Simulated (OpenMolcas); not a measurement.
# Pa⁴⁺ among point charges: CASSCF and CASPT2 levels and susceptibility

Aim: the splitting of the states of Pa⁴⁺ in the field of 6 point charges, its lowest levels with spin-orbit coupling and its magnetic susceptibility.

The numbers are computed with OpenMolcas 26.06 (state-averaged CASSCF and CASPT2, spin-orbit coupling by RASSI with atomic mean-field integrals), except any that are marked as measured or tabulated.

**1. The system**

```
Species                           : Pa⁴⁺ (protactinium, Z = 91, 87 electrons)
Basis                             : ANO-RCC-VDZP [8s7p5d3f1g], 84 functions
Scalar Hamiltonian                : DKH2, point nucleus
Inactive shells                   : 1s 2s 2p 3s 3p 3d 4s 4p 4d 4f 5s 5p 5d 6s 6p
Active space                      : 1 electron in 7 orbitals (5f)
Some configurations of this space : 5f
Orbitals                          : optimised for the highest spin of each parity, averaged over all roots
```

Outer shells as boxes (Hund's rule):

5f
```
5f [↑ ][  ][  ][  ][  ][  ][  ]
```

The ion sits among 6 point charges of -2 e arranged as a trigonal antiprism (D3d), 2.4 Å from the ion, with a polar angle of 53.1° against the regular 54.74°.

Each step is its own input file, run in one work folder so that later steps find the files of earlier ones. Labels, J, g values, rates, χT and fits are worked out afterwards by a script from the matrices that RASSI stores. The input lists half of the charges; inversion (Group=XYZ) makes the rest.

**2. One- and two-electron integrals**

a.inp reads:

```
&GATEWAY
Coord
1

Pa 0.0 0.0 0.0
Basis=ANO-RCC-VDZP
Group=XYZ
NoMove
AngMom=0.0 0.0 0.0
AMFI
XField
3 Angstrom 0
0.000000 1.919081 1.441225 -2.000000
1.661973 -0.959540 1.441225 -2.000000
1.661973 0.959540 -1.441225 -2.000000
&SEWARD
```

Command:

```sh
OMP_NUM_THREADS=1 MOLCAS_MEM=2252 MOLCAS_PROJECT=a pymolcas a.inp > a.log
```

The log of the run:

```text
Basis set label: PA.ANO-RCC...8S7P5D3F1G.

      Electronic valence basis set:
      ------------------
      Associated Effective Charge  91.000000 au
      Associated Actual Charge     91.000000 au
      Nuclear Model: Point charge

      Shell  nPrim  nBasis  Cartesian Spherical Contaminant
         s      27       8        X
         p      24       7        X
         d      18       5                 X
         f      14       3                 X
         g       6       1                 X
                  Relativistic Douglas-Kroll-Hess integrals:
                    - DKH order of Hamiltonian: 2
                    - DKH order of Properties : 0
                  Atomic mean-field integrals
```

**3. CASSCF: doublets of odd parity, 7 roots**

a.inp reads:

```
&RASSCF
FileOrb=start.orb
Symmetry=2
Spin=2
nActEl=1 0 0
Inactive=21 22
Ras2=0 7
CIRoot=7 7 1
SDav=7
CIMx=300
Iter=120 100
PrWF=0.3
OrbListing=Nothing
MaxOrb=0
>>> COPY $Project.JobIph JOB001
```

start.orb holds the contracted functions of the basis, ordered by shell, or the orbitals of the step before.

The log of the run, cut to the lines that bear on the results:

```text
[...]
      Number of active orbitals                  7
[...]
      Spin quantum number                      0.5
[...]
      Active orbitals                            0   7
[...]
      Number of CSFs                             7
      Number of root(s) required                 7
[...]
      Convergence after 11 iterations
[...]
      Natural orbitals and occupation numbers for root  1
      sym 2:   1.000000   0.000000   0.000000  -0.000000   0.000000   0.000000   0.000000
      Natural orbitals and occupation numbers for root  2
      sym 2:  -0.000000  -0.000000  -0.000000   0.000000   0.000000   0.000000   1.000000
      Natural orbitals and occupation numbers for root  3
      sym 2:   0.000000   1.000000   0.000000  -0.000000   0.000000   0.000000   0.000000
::    RASSCF root number  1 Total energy: -27186.02671014
::    RASSCF root number  2 Total energy: -27186.02074250
::    RASSCF root number  3 Total energy: -27186.01673652
::    RASSCF root number  4 Total energy: -27186.01673651
::    RASSCF root number  5 Total energy: -27186.00983651
::    RASSCF root number  6 Total energy: -27186.00852359
::    RASSCF root number  7 Total energy: -27186.00852359
```

**4. RASSI: spin-orbit coupling between the states**

a.inp reads:

```
&RASSI
NrOfJobIphs=1 7
1 2 3 4 5 6 7
IphNames
JOB001
EJob
SpinOrbit
DIPRint=1.0
SOCoupling=1000.0
Subsets=2
Property=9
'ANGMOM' 1 'ANGMOM' 2 'ANGMOM' 3 'MLTPL  1' 1 'MLTPL  1' 2 'MLTPL  1' 3
'AMFI' 1 'AMFI' 2 'AMFI' 3
SOProperty=3
'ANGMOM' 1 'ANGMOM' 2 'ANGMOM' 3
```

The log of the run, cut to the lines that bear on the results:

```text
SPIN-FREE ENERGIES:
  (Shifted by EMIN (a.u.) =     -27186.0267101429)
 SF State       Relative EMIN(au)   Rel lowest level(eV)    D:o, cm**(-1)      L_eff
     1             0.0000000000        0.0000000000              0.0000         3.0
     2             0.0059676388        0.1623877251           1309.7453         3.0
     3             0.0099736194        0.2713960091           2188.9564         3.0
     4             0.0099736367        0.2713964795           2188.9602         3.0
     5             0.0168736342        0.4591549787           3703.3347         3.0
     6             0.0181865502        0.4948812410           3991.4864         3.0
     7             0.0181865530        0.4948813182           3991.4870         3.0
     Dipole printing threshold changed to   1.00000000E+00
Eigenvalues of complex Hamiltonian:
   -----------------------------------
  (Shifted by EMIN (a.u.) =     -27186.0267101429)
 SO State       Relative EMIN(au)   Rel lowest level(eV)    D:o, cm**(-1)     J-value
     1            -0.0122757591        0.0000000000              0.0000         1.7
     2            -0.0122757591        0.0000000000              0.0000         1.7
     3            -0.0031905903        0.2472200382           1993.9641         2.1
     4            -0.0031905903        0.2472200382           1993.9641         2.1
     5            -0.0021717156        0.2749450300           2217.5812         2.1
     6            -0.0021717156        0.2749450300           2217.5812         2.1
     7             0.0161810224        0.7743484728           6245.5416         2.3
     8             0.0161810224        0.7743484728           6245.5416         2.3
     9             0.0242676262        0.9943961729           8020.3460         2.6
    10             0.0242676262        0.9943961729           8020.3460         2.6
    11             0.0262435301        1.0481632560           8454.0068         3.2
[...]
```

These steps took 2.8 s in all on 1 thread of Arm Neoverse V1, shared host.

Spin-free states, with their symmetry labels:

```
state  degeneracy  E (cm-1)  free-ion L (%)
  2A2           1         0         F (100)
  2A1           1      1310         F (100)
   2E           2      2189         F (100)
  2A2           1      3703         F (100)
   2E           2      3991         F (100)
```

With spin-orbit coupling:

| E (cm-1) | Degeneracy | Label | 2S+1 | J | abs mJ (%) | g |
| --- | --- | --- | --- | --- | --- | --- |
| 0.0 | 2 | E1/2 | 2 | 2.52 | 5/2 (65) | 0.60 0.60 2.27 |
| 1994 | 2 | E1/2 | 2 | 2.53 | 1/2 (64) | 0.69 1.91 1.91 |
| 2218 | 2 | E3/2 | 2 | 2.52 | 3/2 (100) | 0.00 0.00 2.62 |
| 6246 | 2 | E1/2 | 2 | 3.48 | 7/2 (61) | 2.15 2.15 4.90 |
| 8020 | 2 | E1/2 | 2 | 3.47 | 1/2 (35) | 0.16 0.16 0.94 |
| 8454 | 2 | E3/2 | 2 | 3.48 | 3/2 (100) | 0.00 0.00 3.20 |
| 9302 | 2 | E1/2 | 2 | 3.49 | 5/2 (63) | 2.52 2.52 2.88 |

Principal g values are given for doublets only; a zero marks a field direction without first-order Zeeman splitting.

Powder χT (cm³ K/mol): 0.18 at 2 K, 0.19 at 5 K, 0.19 at 10 K, 0.19 at 20 K, 0.20 at 50 K, 0.22 at 100 K, 0.24 at 150 K, 0.26 at 200 K, 0.28 at 250 K, 0.30 at 300 K.

**5. CASPT2: IPEA 0.25, imaginary shift 0.1 (closed shells correlated: 6s 6p)**

a.inp reads:

```
>>> COPY JOB001 $Project.JobIph
&CASPT2
Multistate=7 1 2 3 4 5 6 7
NoMult
Frozen=20 19
IPEA=0.25
Imaginary=0.1
MaxIter=60
WThr=0.0 0.3 0.05
PrWF=0.5
NoMix
```

The log of the run:

```text
Orbital specifications:
      -----------------------

      Symmetry species                           1   2
                                                ag  au
      Frozen orbitals                           20  19
      Inactive orbitals                          1   3
      Active orbitals                            0   7
      Secondary orbitals                        21  13
      Deleted orbitals                           0   0
      Number of basis functions                 42  42
Type of calculation                        SS-CASPT2
      Fock operator                              state-specific
      IPEA shift                                 0.25
      Real shift                                 0.00
      Imaginary shift                            0.10
      The input orbitals will be transformed to quasi-canonical
Reference energy:      -27186.0267101429
      E2 (Non-variational):      -0.1537470155
      Shift correction:          -0.0001588341
      E2 (Variational):          -0.1539058496
      Total energy:          -27186.1806159924
      Residual norm:              0.0000000915
      Reference weight:           0.95464
      Contributions to the CASPT2 correlation energy
      Active & Virtual Only:         -0.0000000000
      One Inactive Excited:          -0.0334805303
      Two Inactive Excited:          -0.1202664852
Reference energy:      -27186.0207425040
      E2 (Non-variational):      -0.1528905903
      Shift correction:          -0.0001550578
      E2 (Variational):          -0.1530456481
      Total energy:          -27186.1737881521
      Residual norm:              0.0000001022
      Reference weight:           0.95519
      Contributions to the CASPT2 correlation energy
      Active & Virtual Only:          0.0000000000
      One Inactive Excited:          -0.0325922476
      Two Inactive Excited:          -0.1202983428
::    CASPT2 Root  1     Total energy: -27186.18061599
::    CASPT2 Root  2     Total energy: -27186.17378815
::    CASPT2 Root  3     Total energy: -27186.17088219
::    CASPT2 Root  4     Total energy: -27186.17065943
::    CASPT2 Root  5     Total energy: -27186.16271995
::    CASPT2 Root  6     Total energy: -27186.16217091
::    CASPT2 Root  7     Total energy: -27186.16221191
```

Time for this run: 1.9 s (1 thread of Arm Neoverse V1, shared host).

SS-CASPT2: lowest energy less the reference's lowest, -0.1539 hartree; reference weights 0.954 to 0.955.

Spin-free states, with their symmetry labels:

```
state  degeneracy  E (cm-1)  free-ion L (%)
  2A2           1         0         F (100)
  2A1           1      1499         F (100)
   2E           2      2161         F (100)
  2A2           1      3928         F (100)
   2E           2      4044         F (100)
```

With spin-orbit coupling:

| E (cm-1) | Degeneracy | Label | 2S+1 | J | abs mJ (%) | g |
| --- | --- | --- | --- | --- | --- | --- |
| 0 | 2 | E1/2 | 2 | 2.52 | 5/2 (63) | 0.64 0.64 2.12 |
| 2080 | 2 | E1/2 | 2 | 2.53 | 1/2 (62) | 0.85 1.85 1.85 |
| 2190 | 2 | E3/2 | 2 | 2.52 | 3/2 (100) | 0.00 0.00 2.62 |
| 6260 | 2 | E1/2 | 2 | 3.48 | 7/2 (58) | 2.31 2.31 4.62 |
| 8100 | 2 | E1/2 | 2 | 3.47 | 5/2 (37) | 0.55 0.55 0.86 |
| 8430 | 2 | E3/2 | 2 | 3.48 | 3/2 (100) | 0.00 0.00 3.19 |
| 9370 | 2 | E1/2 | 2 | 3.49 | 5/2 (59) | 2.50 2.73 2.73 |

Powder χT (cm³ K/mol): 0.17 at 2 K, 0.17 at 5 K, 0.17 at 10 K, 0.17 at 20 K, 0.19 at 50 K, 0.21 at 100 K, 0.23 at 150 K, 0.25 at 200 K, 0.27 at 250 K, 0.29 at 300 K.

**6. The methods side by side**

A. CASSCF
B. SS-CASPT2, IPEA 0.25, imaginary shift 0.1 (closed shells correlated: 6s 6p)

```
method  ground state  first state of that spin (cm-1)  first gap with spin-orbit (cm-1)  χT at 300 K
     A           2A2                         2A1 1310                            1994.0         0.30
     B           2A2                         2A1 1499                            2079.5         0.29
```

**7. What came out**

| quantity | value |
| --- | --- |
| method | SS-CASPT2, IPEA 0.25, imaginary shift 0.1 (closed shells correlated: 6s 6p) |
| spin-free ground state | 2A2, 1-fold in its orbital part |
| first state of the same spin within the active space | 2A1 at 1500 cm⁻¹ |
| lowest level | 2-fold E1/2, g = 0.64, 0.64, 2.12 |
| next level | 2079.5 cm⁻¹ |
| χT at 300 K | 0.29 cm³ K/mol |
| effective moment at 300 K | 1.52 μB |

Cost by method:

```
                                              method  time of its own steps  time with the reference
                                           A. CASSCF                  2.8 s                    2.8 s
B. SS-CASPT2, IPEA 0.25, imaginary shift 0.1, +6s 6p                  1.9 s                    4.7 s
```

Times are of one thread on a shared host.

In words: The spin-free ground state (2A2) comes to 100 % from free-ion F terms and keeps the highest spin of the shell. CASPT2 does not keep the components of a term degenerate, and the means are used. This is an electrostatic model: the charges have no orbitals.
